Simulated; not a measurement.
**C2H8GeSi: one molecule under many settings**

Aim: run C2H8GeSi under a spread of inputs, and see what each costs and gives.

Method: the settings change from run to run; program: unnamed code, Gaussian basis.

### Step 1. The molecule

An earlier PBE0-D4 in a triple-zeta def2 set relaxation fixed the geometry.

SMILES `[SiH3][CH]1[CH2][GeH2]1`, 12 atoms, charge 0, spin multiplicity 1.

Atoms are counted from 1 here; the program's logs count them from 0.

Bond lengths: Si1–C2 1.848 Å, Si1–H5 1.487 Å, Si1–H6 1.492 Å, Si1–H7 1.490 Å, C2–C3 1.533 Å, C2–Ge4 1.955 Å, C2–H8 1.088 Å, C3–Ge4 1.935 Å, C3–H9 1.086 Å, C3–H10 1.085 Å, Ge4–H11 1.522 Å, Ge4–H12 1.522 Å. Angles: C2–Si1–H5 110.7°, C2–Si1–H6 112.4°, C2–Si1–H7 108.8°, H5–Si1–H6 108.3°, H5–Si1–H7 109.0°, H6–Si1–H7 107.5°, Si1–C2–C3 120.1°, Si1–C2–Ge4 118.9°, Si1–C2–H8 115.1°, C3–C2–Ge4 66.1°, C3–C2–H8 114.7°, Ge4–C2–H8 113.2°, C2–C3–Ge4 67.5°, C2–C3–H9 117.1°, C2–C3–H10 116.9°, Ge4–C3–H9 117.5°, Ge4–C3–H10 117.9°, H9–C3–H10 112.9° and more.

### Step 2. B3LYP/def2-SVP

Set apart from the defaults: high accuracy, the search for lower states set to light.

in.yaml reads:

```yaml
crystal:
  periodic: [false, false, false]
  atoms:
    - {symbol: Si, position_ang: [-0.708811, 1.223032, -0.997542]}
    - {symbol: C, position_ang: [-0.525169, -0.011887, 0.364993]}
    - {symbol: C, position_ang: [0.760796, -0.049856, 1.198448]}
    - {symbol: Ge, position_ang: [0.570176, -1.602034, 0.058476]}
    - {symbol: H, position_ang: [-1.821432, 0.841329, -1.907615]}
    - {symbol: H, position_ang: [-0.972475, 2.599585, -0.486197]}
    - {symbol: H, position_ang: [0.560350, 1.270734, -1.777238]}
    - {symbol: H, position_ang: [-1.434891, -0.219908, 0.923791]}
    - {symbol: H, position_ang: [1.536372, 0.665993, 0.944449]}
    - {symbol: H, position_ang: [0.647485, -0.188383, 2.268197]}
    - {symbol: H, position_ang: [1.371577, -1.675321, -1.233537]}
    - {symbol: H, position_ang: [0.093024, -2.908383, 0.677877]}
basis:
  gaussian: {orbitals: def2-SVP}
hamiltonian: {xc: {name: B3LYP}}
accuracy: high
scf: {lower_state_search: light}
```

On the command line:

```
$ dft run in.yaml --threads 4 --pin off --events-out ev --progress --plain --max-ram 10444MiB
```

The program printed:

```text
Functional definition: B3LYP
  name "B3LYP"
  cite "Stephens, Devlin, Chabalowski & Frisch, J. Phys. Chem. 98, 11623 (1994) doi:10.1021/j100096a001"
  cite "Becke, Phys. Rev. A 38, 3098 (1988) doi:10.1103/PhysRevA.38.3098"
  cite "Lee, Yang & Parr, Phys. Rev. B 37, 785 (1988) doi:10.1103/PhysRevB.37.785"
  cite "Vosko, Wilk & Nusair, Can. J. Phys. 58, 1200 (1980) doi:10.1139/p80-159"
  parameter a0 = 0.2
  parameter ax = 0.72
  parameter ac = 0.81
  exchange = (1 - a0 - ax)*slater_x + ax*b88_x + a0*exact_x
  correlation = (1 - ac)*vwn_rpa_c + ac*lyp_c
2688 factors; integrals over basis functions are off by at most 4.6e-9 eV
mean field evaluation 1: about -66580.1728 eV, gradient 6.1e1 eV
mean field evaluation 2: about -66559.4269 eV, gradient 1.0e2 eV
mean field evaluation 4: about -66589.3794 eV, gradient 3.5e0 eV
mean field evaluation 8: about -66589.5595 eV, gradient 1.1e-1 eV
mean field evaluation 16: about -66589.5596 eV, gradient 2.2e-5 eV
mean field -66589.55955691 eV, -2447.1211776917 hartree, gradient 1.4e-8 eV, S^2 0.000000; 0 other end points of the search recorded, 0 dependent functions left out
reference -66589.55960361 eV, -2447.1211794082 hartree; 33, 33 occupied and 85, 85 virtual orbitals, 2688 factors
Total energy: -66589.55960361 eV, -2447.1211794082 hartree
```

Wall time 4.7 s (4 threads of Arm Neoverse V1, shared host); peak memory 0.56 GiB.

### Step 3. LC-wPBE/def2-mTZVP

Set apart from the defaults: multiplicity 3, density fitting with cc-pVTZ-jkfit.

Edit in.yaml of step 2 so:

```diff
@@ -16,5 +16,4 @@
 basis:
-  gaussian: {orbitals: def2-SVP}
-hamiltonian: {xc: {name: B3LYP}}
-accuracy: high
-scf: {lower_state_search: light}
+  gaussian: {orbitals: def2-mTZVP, fitting: {mean_field: cc-pVTZ-jkfit}}
+magnetization: {spin_polarized: true, initial_magnetization: 2}
+hamiltonian: {xc: {name: LC-wPBE}}
```

Same command.

The program printed, cut to the lines that bear on the results:

```text
Functional definition: LC-wPBE
  name "LC-wPBE"
  cite "Vydrov & Scuseria, J. Chem. Phys. 125, 234109 (2006) doi:10.1063/1.2409292"
  cite "Heyd & Scuseria, J. Chem. Phys. 120, 7274 (2004) doi:10.1063/1.1668634"
  cite "Ernzerhof & Perdew, J. Chem. Phys. 109, 3313 (1998) doi:10.1063/1.476928"
  cite "Perdew, Burke & Ernzerhof, Phys. Rev. Lett. 77, 3865 (1996) doi:10.1103/PhysRevLett.77.3865"
  parent pbe
[...]
726 factors; integrals over basis functions are off by at most 1.6e-1 eV
726 factors; integrals over basis functions are off by at most 5.5e-6 eV
[...]
mean field -66583.45362936 eV, -2446.8967889930 hartree, gradient 3.4e-5 eV, S^2 2.015250; 2 other end points of the search recorded, 0 dependent functions left out
reference -66583.45362937 eV, -2446.8967889934 hartree; 34, 32 occupied and 86, 88 virtual orbitals, 726 factors
Total energy: -66583.45362937 eV, -2446.8967889934 hartree
```

Run time: 4.6 s. Hardware: 4 threads of Arm Neoverse V1, shared host; peak memory 0.41 GiB.

⟨S²⟩ 2.015.

### Step 4. r2SCAN50/def2-TZVPP

Edit in.yaml of step 3 so:

```diff
@@ -16,4 +16,4 @@
 basis:
-  gaussian: {orbitals: def2-mTZVP, fitting: {mean_field: cc-pVTZ-jkfit}}
-magnetization: {spin_polarized: true, initial_magnetization: 2}
-hamiltonian: {xc: {name: LC-wPBE}}
+  gaussian: {orbitals: def2-TZVPP}
+hamiltonian: {xc: {name: r2SCAN50}}
+output: {forces: true}
```

The command is unchanged.

The program printed, cut to the lines that bear on the results:

```text
Functional definition: r2SCAN50
  name "r2SCAN50"
  cite "Bursch, Neugebauer, Ehlert & Grimme, J. Chem. Phys. 156, 134105 (2022) doi:10.1063/5.0086040"
  cite "Furness, Kaplan, Ning, Perdew & Sun, J. Phys. Chem. Lett. 11, 8208 (2020) doi:10.1021/acs.jpclett.0c02405"
  cite "Furness, Kaplan, Ning, Perdew & Sun, J. Phys. Chem. Lett. 11, 9248 (2020) doi:10.1021/acs.jpclett.0c03077"
  parent r2scan
[...]
1684 factors; their error is unknown
[...]
mean field -66596.25940146 eV, -2447.3673924378 hartree, gradient 4.1e-5 eV, S^2 0.000000; 0 other end points of the search recorded, 0 dependent functions left out
[...]
reference -66596.25940977 eV, -2447.3673927431 hartree; 33, 33 occupied and 231, 231 virtual orbitals, 1684 factors
Total energy: -66596.25940977 eV, -2447.3673927431 hartree
Atom 0 at    -0.708811     1.223032    -0.997542 Å, force     0.018905     0.000476     0.004296 eV/Å
[...]
Atom 2 at     0.760796    -0.049856     1.198448 Å, force     0.018514    -0.049458    -0.024869 eV/Å
Atom 3 at     0.570176    -1.602034     0.058476 Å, force    -0.090396     0.256158     0.114139 eV/Å
Atom 4 at    -1.821432     0.841329    -1.907615 Å, force     0.171985     0.058784     0.144609 eV/Å
Atom 5 at    -0.972475     2.599585    -0.486197 Å, force     0.038662    -0.215125    -0.078267 eV/Å
Atom 6 at     0.560350     1.270734    -1.777238 Å, force    -0.190428    -0.012626     0.123686 eV/Å
Atom 7 at    -1.434891    -0.219908     0.923791 Å, force     0.289062     0.059723    -0.159262 eV/Å
Atom 8 at     1.536372     0.665993     0.944449 Å, force    -0.254783    -0.218912     0.069371 eV/Å
Atom 9 at     0.647485    -0.188383     2.268197 Å, force     0.021738     0.041739    -0.345599 eV/Å
Atom 10 at     1.371577    -1.675321    -1.233537 Å, force    -0.120924     0.006488     0.199754 eV/Å
Atom 11 at     0.093024    -2.908383     0.677877 Å, force     0.079752     0.201347    -0.097879 eV/Å
Dipole moment:     0.036625    -0.181285     0.148047 e Å
```

Wall time 9.5 s (4 threads of Arm Neoverse V1, shared host); peak memory 0.92 GiB.

Largest force 0.349 eV/Å, dipole 1.14 D.

### Step 5. PBE-QIDH/cc-pVTZ

Edit in.yaml of step 4 so:

```diff
@@ -16,4 +16,4 @@
 basis:
-  gaussian: {orbitals: def2-TZVPP}
-hamiltonian: {xc: {name: r2SCAN50}}
+  gaussian: {orbitals: cc-pVTZ}
+hamiltonian: {xc: {name: PBE-QIDH}}
 output: {forces: true}
```

The command is unchanged.

The program printed, cut to the lines that bear on the results:

```text
Functional definition: PBE-QIDH
  name "PBE-QIDH"
  cite "Brémond, Sancho-García, Pérez-Jiménez & Adamo, J. Chem. Phys. 141, 031101 (2014) doi:10.1063/1.4890314"
  cite "Perdew, Burke & Ernzerhof, Phys. Rev. Lett. 77, 3865 (1996) doi:10.1103/PhysRevLett.77.3865"
[...]
1427 factors; integrals over basis functions are off by at most 9.7e-4 eV
[...]
mean field -66568.84661601 eV, -2446.3599911533 hartree, gradient 2.3e-6 eV, S^2 0.000000; 0 other end points of the search recorded, 0 dependent functions left out
16 core orbitals not correlated: weight in the atoms' cores, before any rotation towards them, 1.000 or more for the frozen orbitals, at most 0.000 for the correlated occupied ones
reference -66568.84663026 eV, -2446.3599916773 hartree; 17, 17 occupied and 216, 216 virtual orbitals, 1427 factors
second order -21.01841057 eV of doubles, -0.00000000 eV of singles
[...]
Atom 2 at     0.760796    -0.049856     1.198448 Å, force     0.073766    -0.057933     0.005322 eV/Å
Atom 3 at     0.570176    -1.602034     0.058476 Å, force    -0.057304     0.123668     0.053773 eV/Å
Atom 4 at    -1.821432     0.841329    -1.907615 Å, force     0.073851     0.025788     0.063152 eV/Å
Atom 5 at    -0.972475     2.599585    -0.486197 Å, force     0.014959    -0.099365    -0.030833 eV/Å
Atom 6 at     0.560350     1.270734    -1.777238 Å, force    -0.079899    -0.008406     0.055300 eV/Å
Atom 7 at    -1.434891    -0.219908     0.923791 Å, force     0.152470     0.024212    -0.073117 eV/Å
Atom 8 at     1.536372     0.665993     0.944449 Å, force    -0.132904    -0.110905     0.024053 eV/Å
Atom 9 at     0.647485    -0.188383     2.268197 Å, force     0.001734     0.014928    -0.178886 eV/Å
Atom 10 at     1.371577    -1.675321    -1.233537 Å, force    -0.115977     0.008091     0.187794 eV/Å
Atom 11 at     0.093024    -2.908383     0.677877 Å, force     0.076298     0.191373    -0.093318 eV/Å
Dipole moment:     0.035117    -0.173229     0.148920 e Å
```

Wall time 20 s (4 threads of Arm Neoverse V1, shared host); peak memory 0.83 GiB.

Largest force 0.226 eV/Å, dipole 1.11 D.

### Step 6. revPBE/cc-pVTZ-DK

This run has atoms shaken by 0.15 Å, D4 dispersion, the search for lower states set to light.

in.yaml reads:

```yaml
crystal:
  periodic: [false, false, false]
  atoms:
    - {symbol: Si, position_ang: [-0.559421, 1.251781, -1.073481]}
    - {symbol: C, position_ang: [-0.526239, -0.111434, 0.528934]}
    - {symbol: C, position_ang: [0.910073, -0.196408, 1.286346]}
    - {symbol: Ge, position_ang: [0.470404, -1.684338, 0.035520]}
    - {symbol: H, position_ang: [-1.577574, 0.811390, -1.947359]}
    - {symbol: H, position_ang: [-0.760917, 2.394313, -0.441061]}
    - {symbol: H, position_ang: [0.656614, 1.156101, -1.695938]}
    - {symbol: H, position_ang: [-1.409935, -0.086231, 0.667451]}
    - {symbol: H, position_ang: [1.681671, 0.616455, 1.033440]}
    - {symbol: H, position_ang: [0.722070, -0.179738, 2.358600]}
    - {symbol: H, position_ang: [1.102093, -1.616869, -1.382099]}
    - {symbol: H, position_ang: [-0.000052, -2.837490, 0.461080]}
basis:
  gaussian: {orbitals: cc-pVTZ-DK}
hamiltonian: {xc: {name: revPBE}, dispersion: d4}
scf: {lower_state_search: light}
output: {forces: true}
```

The command is unchanged.

The program printed, cut to the lines that bear on the results:

```text
Functional definition: revPBE
  name "revPBE"
  cite "Zhang & Yang, Phys. Rev. Lett. 80, 890 (1998) doi:10.1103/PhysRevLett.80.890"
  cite "Perdew, Burke & Ernzerhof, Phys. Rev. Lett. 77, 3865 (1996) doi:10.1103/PhysRevLett.77.3865"
[...]
1452 factors; their error is unknown
[...]
mean field -67201.96781437 eV, -2469.6267660484 hartree, gradient 4.2e-5 eV, S^2 0.000000; 0 other end points of the search recorded, 0 dependent functions left out
[...]
reference -67201.96787312 eV, -2469.6267682074 hartree; 33, 33 occupied and 216, 216 virtual orbitals, 1452 factors
Total energy: -67202.75721394 eV, -2469.6557759475 hartree
Relativity: scalar
Atom 0 at    -0.559421     1.251781    -1.073481 Å, force    -0.110680    -4.862302     2.201847 eV/Å
Atom 1 at    -0.526239    -0.111434     0.528934 Å, force    12.832470     1.681220    -5.280363 eV/Å
Atom 2 at     0.910073    -0.196408     1.286346 Å, force    -1.435655     1.335717    -0.538896 eV/Å
Atom 3 at     0.470404    -1.684338     0.035520 Å, force     2.177182     5.060088    -1.903083 eV/Å
Atom 4 at    -1.577574     0.811390    -1.947359 Å, force    -1.377211    -0.273611    -1.097133 eV/Å
Atom 5 at    -0.760917     2.394313    -0.441061 Å, force    -0.767575     4.083034     1.686982 eV/Å
Atom 6 at     0.656614     1.156101    -1.695938 Å, force     2.562352     0.044452    -1.381525 eV/Å
Atom 7 at    -1.409935    -0.086231     0.667451 Å, force   -11.417931    -0.048310     3.663855 eV/Å
Atom 8 at     1.681671     0.616455     1.033440 Å, force    -1.106461    -1.157537    -0.017559 eV/Å
Atom 9 at     0.722070    -0.179738     2.358600 Å, force     0.405971    -0.691989     0.295064 eV/Å
Atom 10 at     1.102093    -1.616869    -1.382099 Å, force     0.014361    -0.096085     0.405481 eV/Å
Atom 11 at    -0.000052    -2.837490     0.461080 Å, force    -1.776824    -5.074676     1.965330 eV/Å
Dipole moment:    -0.070747    -0.023559     0.006355 e Å
```

Wall time 3.7 s (4 threads of Arm Neoverse V1, shared host); peak memory 0.37 GiB.

Largest force 13.978 eV/Å, dipole 0.36 D.

(Continued in part 2 of 2.)
